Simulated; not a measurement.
# ScIr2: a trial structure relaxed, part 2 of 3

Aim: relax ScIr2 from this start, AlB2 type (P6/mmm, No. 191), and see where it ends.

DFT PBE, scalar-relativistic, plane waves, PAW. The steps go on from the part before.

## (4) A loose first relaxation (candidate A)

input.yaml reads:

```yaml
crystal:
  lattice:
    - [4.4302996888, 0.0, 0.0]
    - [-2.2151498444, 3.8367520769, 0.0]
    - [0.0, 0.0, 2.9131270772]
  atoms:
    - { symbol: Sc, position: [0.0, 0.0, 0.0] }
    - { symbol: Ir, position: [0.3333333333, 0.6666666667, 0.5] }
    - { symbol: Ir, position: [0.6666666667, 0.3333333333, 0.5] }
basis:
  ecutwfc: 420
kpoints:
  mp_grid: { grid: [6, 6, 6] }
hamiltonian:
  xc: pbe
scf:
  occupations: { method: gaussian, width: 0.1 }
  lower_state_search: "off"
output:
  forces: true
  stress: true
  eigenvalues: true
relax:
  adjacent_minimum: "off"
  f_tol: 0.04
  max_steps: 70
  cell: { stress_tol: 0.4 }
```

On the command line:

```console
dft run input.yaml --threads 1 --pin off --max-ram 2560MiB --backend cpu --events-out ev --progress --plain --runs-dir out
```

Log, shortened:

```text
Warning: RAYON_NUM_THREADS=1 ignored (pool sized by the plan → 1); use --threads N
[...]
Pseudopotentials: kind: paw
Pseudopotential: Sc, paw, valence charge 11, recommended cutoff 420 eV (normal), Sc.paw
Pseudopotential: Ir, paw, valence charge 17, recommended cutoff 420 eV (normal), Ir.paw
Functional definition: PBE
[...]
Crystal: 3 atoms, lattice volume = 49.517 Å³
[...]
  cell:  # Å, volume = 50.2961 Å³
    - [4.388110100578417, -2.168660703772043e-33, -2.1175739277788945e-18]
    - [-2.1940550502892084, 3.8002148217039973, 1.0587869638894467e-18]
    - [-1.3924028576584926e-18, -4.583554640812198e-34, 3.016118583865115]
  atoms:
    - { symbol: Sc, position: [-2.0423582004549233e-34, 6.971789281486152e-35, -7.418412301374843e-68] }
    - { symbol: Ir, position: [0.3333333333333333, 0.6666666666666666, 0.49999999999999994] }
    - { symbol: Ir, position: [0.6666666666666666, 0.3333333333333333, 0.49999999999999994] }
```

Run time: 7.8 s. Hardware: 1 thread of Intel Xeon Platinum 8375C at 2.90GHz (Ice Lake), shared host; peak memory 0.41 GiB.

Step by step:

| step | energy from step 1 (eV/cell) | largest force component (eV/Å) | pressure (GPa) | volume (Å³) |
| --- | --- | --- | --- | --- |
| 1 | 0.0000 | 0.0000 | 0.37 | 49.52 |
| 2 | -0.0350 | 0.0000 | -0.34 | 50.61 |
| 3 | -0.0417 | 0.0000 | -0.23 | 50.30 |
| 4 | -0.0418 | 0.0000 | -0.23 | 50.30 |

Step 1 is the start. Step 4 repeats the geometry before it on a plane-wave basis chosen anew for that cell, so its energy need not be comparable with the rows above.

|  | before | after | change |
| --- | --- | --- | --- |
| a (Å) | 4.430 | 4.388 | -1.0 % |
| b (Å) | 4.430 | 4.388 | -1.0 % |
| c (Å) | 2.913 | 3.016 | +3.5 % |
| volume (Å³/atom) | 16.51 | 16.77 | +1.6 % |
| shortest distance (Å) | 2.558 | 2.533 | -1.0 % |
| space group (0.01 Å) | P6/mmm | P6/mmm | same |

The run keeps the 24 symmetry operations of the start, so it could not have lowered the symmetry.

[end of part 2 of 3]
